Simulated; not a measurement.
Crystal: BIr.

```
Ir B
1.0
     3.04211    0.00000    0.00000
    -1.52105    2.63454    0.00000
     0.00000    0.00000    2.70297
Ir B
1 1
Direct
  0.66667 0.33333 0.00000
  0.00000 0.00000 0.50000
```

The cell comes from a database or a generator and needn't be the stable form of this composition.

* Program: an electronic-structure code
* Task: relaxation of cell and atoms
* Functional: HSEsol
* Potentials or basis: built-in PAW
* Cutoff: 420 eV (not typed: the program's choice for these potentials)
* k mesh: 5 × 5 × 5
* Occupations: fermi-dirac, width 0.05 eV
* Spin: no spin polarisation

At the start: volume 10.83 Å³/atom.

How do energy, volume and symmetry change on relaxing?

It ends after 6 steps and the volume is 10.44 Å³/atom (-3.7 %); space group P-6m2 (No. 187, to 0.05 Å).

Step by step:
```csv
step,energy change (eV),largest force (eV/Å),volume (Å³)
1,0.0000,0.0000,21.66
2,-0.0261,0.0000,20.55
3,-0.0310,0.0000,20.89
4,-0.0312,0.0000,20.88
5,-0.0313,0.0000,20.87
6,-0.0307,0.0000,20.87
```

Final structure:
```
Ir B
1.0
     3.00033    0.00000    0.00000
    -1.50017    2.59837    0.00000
     0.00000    0.00000    2.67704
Ir B
1 1
Direct
  0.66667 0.33333 0.00000
  0.00000 0.00000 0.50000
```

Caveat: the k mesh is coarse (spacing up to 0.48 Å⁻¹), so the values aren't converged, least of all with exact exchange; the plane-wave basis is chosen anew once the cell has moved, so the energies of steps on either side of that aren't comparable; the PAW data sets come from PBE, with cores solved anew for the run's functional, which leaves a small shift of forces and pressure.

A run of the HSEsol cell relaxation behind this (2 atoms in its input) took 67 s on 2 threads of Intel Xeon at 2.7 GHz, with a peak memory of 0.67 GiB. The command was `dft run input.yaml --threads 2 --pin off --max-ram 5632MiB --backend cpu --events-out ev --progress --plain --runs-dir out`. The host was shared with other jobs. The program was a development build.
